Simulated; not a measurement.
# YFe2 (Fd-3m): relaxation of cell and ions in Python

What cell does YFe2 (Fd-3m) relax to? The task is a relaxation of cell and ions, for YFe2 (Fd-3m).

Computed with the Python package of the program. Level of theory: DFT PBEsol, plane waves, PAW.

### 1 The structure

Symmetry: Fd-3m, No. 227, cubic system. The conventional cell has a = 7.349 Å, b = 7.349 Å, c = 7.349 Å, α = 90.00°, β = 90.00°, γ = 90.00°. Around Y (site symmetry -43m) lie 12 Fe at 3.05 Å and 4 Y at 3.18 Å. Around Fe (site symmetry -3m) lie 6 Fe at 2.60 Å and 6 Y at 3.05 Å.

No structure file is read: the coordinates are typed or built in the script.

### 2 The script

vcrelax.py

```python
"""Variable-cell relaxation of YFe2."""

from collections import defaultdict
import json
import warnings

import dft
from ase.data import atomic_numbers
import numpy as np
import spglib

def edges_and_angles(cell):
    cell = np.asarray(cell)
    a, b, c = np.linalg.norm(cell, axis=1)
    cosines = cell[1] @ cell[2] / (b * c), cell[0] @ cell[2] / (a * c), cell[0] @ cell[1] / (a * b)
    return (a, b, c, *np.degrees(np.arccos(cosines)))

warnings.simplefilter("ignore", dft.DeckWarning)

system = (
    dft.Lattice.fcc(7.349179)
    .space_group(227, origin_choice=1)
    .atom("Y", [0.25, 0.75, 0.25])
    .atom("Fe", [0.125, 0.125, 0.125])
    .primitive()
    .moments(Fe=4.5)
)

# every cell quantity that the symmetry leaves free
calculation = (
    system.calculation()
    .functional("pbesol")
    .basis(35 * dft.Ry)
    .occupations("fermi_dirac", width=0.1)
    .kpoints(7)
    .spin(dft.SpinTreatment.COLLINEAR)
    .relax(force_tolerance=0.03, max_steps=40, cell=True)
    .density_of_states(energy_step=0.1, projected=True)
)
result = calculation.run(threads=1, backend="cpu", events_out="yfe2.ndjson")
with open("yfe2.ndjson") as stream:
    events = [json.loads(line) for line in stream]
steps = [e["data"] for e in events if e["event"] == "relax_step"]
data = result.report
print("step   energy (eV)     max comp. (eV/A)   P (GPa)  SCF")
for s in steps:
    print(f"{s['step']:4d} {s['lagrangian_ev']:15.5f} {s['allowed_force_max_ev_ang']:12.4f} {s['pressure_gpa']:10.3f} {s['n_scf']:5d}")

first, last = steps[0], steps[-1]
symbols = [site.symbol for site in result.lattice.sites]
print(f"energy gained {first['lagrangian_ev'] - last['lagrangian_ev']:.4f} eV in {len(steps) - 1} steps")
for label, vectors in (("before", first["cell_ang"]), ("after", result.lattice.cell_ang)):
    print(label, "a b c (A) {:.4f} {:.4f} {:.4f}  angles {:.2f} {:.2f} {:.2f}".format(*edges_and_angles(vectors)), f" V = {abs(np.linalg.det(vectors)):.3f} A^3")
print("final stress xx yy zz (GPa, compression positive):", np.round(np.diag(data["stress_gpa"]), 3) + 0.0)

change = np.array(last["positions_ang"]) @ np.linalg.inv(last["cell_ang"]) - np.array(first["positions_ang"]) @ np.linalg.inv(first["cell_ang"])
moved = np.linalg.norm(change @ np.array(last["cell_ang"]), axis=1)
print("displacement within the cell, strain taken out (A):", " ".join(f"{s}:{d:.3f}" for s, d in zip(symbols, moved)))

print("relaxed fractional positions")
for site in result.lattice.sites:
    print(f"  {site.symbol:2s}", " ".join(f"{v % 1:8.5f}" for v in np.round(site.position_frac, 5)))

fractions = [site.position_frac for site in result.lattice.sites]
numbers = [atomic_numbers[s] for s in symbols]
for tolerance in (1e-3, 1e-2, 1e-1):
    print(f"space group at {tolerance} A:", spglib.get_spacegroup((result.lattice.cell_ang, fractions, numbers), symprec=tolerance))

print("%-22s %14.5f eV" % ("F = E - TS", data["free_energy_ev"]))
print("%-22s %14.5f eV" % ("E", data["internal_energy_ev"]))
print("%-22s %14.5f eV" % ("Harris-Foulkes", data["harris_foulkes_ev"]))
print("%-22s %14.5f eV" % ("Fermi level", data["fermi_energy_ev"]))

spg_cell = (result.lattice.cell_ang, [s.position_frac for s in result.lattice.sites], [atomic_numbers[s.symbol] for s in result.lattice.sites])
# space group as spglib finds it
for tolerance in (1e-5, 1e-3, 1e-1):
    print(f"symprec {tolerance:g} A: {spglib.get_spacegroup(spg_cell, symprec=tolerance)}")
print("operations used by the run:", data["n_symmetry_ops"])

dos = result.density_of_states()
energy = np.asarray(dos.energies_ev) - dos.fermi_ev
projected = result.projected_density_of_states()
by_shell = defaultdict(float)
for site in projected.sites:
    for shell in site.shells:
        for part in shell.curves:
            by_shell[f"{site.species} {'spdf'[shell.l]}"] += np.sum(part.g_bin_mean_per_ev, axis=0)
print("E - E_F  " + " ".join(f"{name:>7s}" for name in by_shell))
for e in np.arange(-5, 5 + 0.1, 1.0):
    print(f"{e:7.1f}  " + " ".join(f"{np.interp(e, energy, curve):7.3f}" for curve in by_shell.values()))
```

### 3 The input behind the calls

The engine receives this input:

```yaml
crystal:
  lattice:
    bravais: fcc
    a: 7.349179
  space_group: 227
  setting:
    origin_choice: 1
  atoms:
    - { symbol: "Y", position: [0.25, 0.75, 0.25] }
    - { symbol: Fe, position: [0.125, 0.125, 0.125] }
  reduce_to_primitive: true
basis:
  ecutwfc: 476.19925930478996
kpoints:
  mp_grid:
    grid: [7, 7, 7]
hamiltonian:
  xc: pbesol
magnetization:
  spin_polarized: true
  per_species:
    Fe: 4.5
scf:
  occupations:
    method: fermi_dirac
    width: 0.1
relax:
  f_tol: 0.03
  max_steps: 40
  cell: {}
output:
  dos:
    de: 0.1
    projected: true
```

### 4 The run

Run with:

```
> python vcrelax.py
```

**Question.** What results will this script give? Wanted: free energy; moment, net / absolute; moves of the relaxation; energy gained; last largest force component; relaxed conventional cell; space group at the end.

**Answer**, as computed:

```
                                         quantity                                                                      value
                                      free energy                                        -25386.1044 eV (-4231.0174 eV/atom)
                           moment, net / absolute                                                    5.88 / 8.15 μB per cell
                          moves of the relaxation                                                                          3
energy gained (ahead of the last change of basis)                                                              42.2 meV/atom
                     last largest force component                                                                0.0000 eV/Å
                        relaxed conventional cell  a = 7.130 Å, b = 7.130 Å, c = 7.130 Å, α = 90.00°, β = 90.00°, γ = 90.00°
                           space group at the end                                                                      Fd-3m
```

**Reading.** Measured lattice constant a of YFe2: 7.357 Å (300 K; powder; “Origin of the metamagnetic transitions in Y1-xErxFe2(H,D)4.2 compounds”, 2020, arxiv:2007.11672). This calculation gives 7.130 Å (-3.1 %). That is the cell relaxed with PBEsol, without thermal expansion or zero-point motion. Over 3 moves the cell shrank by 8.7 % in volume, and the space group stayed Fd-3m. Forces vanish by symmetry, so the ions can't move, and the end may be a saddle. For a metal this k-point mesh is coarse: on a finer one energies can move by several to tens of meV an atom and pressures by half a GPa or more, differences at one mesh by less. The zero of the levels is a convention of the potentials, so an absolute Fermi energy is no work function. Projections exist only for the shells that the potentials hold, and samples at single energies can miss narrow peaks. Energies along a relaxation are free energies. Rows at an unchanged volume are solved on a plane-wave basis chosen afresh for that cell, so the energy jumps there and such rows are no steps of the walk. Edges and angles that the script prints are those of the cell as typed, here a primitive one. This cell is a computed structure, which may not be the phase found in nature. The density of states is complete only as far up as bands were computed.

**Sources of the measured values.**

“Origin of the metamagnetic transitions in Y1-xErxFe2(H,D)4.2 compounds”, 2020, arxiv:2007.11672 reports, for a powder of YFe2 at 300 K: lattice constant a 7.357 ± 0.001 Å.

Two timed runs behind this (inputs of 6 atoms) needed 72 s of wall time each, on one thread of AMD EPYC 7R43 (Zen 3). The hosts were shared, so the times are rough. The program was a development build.
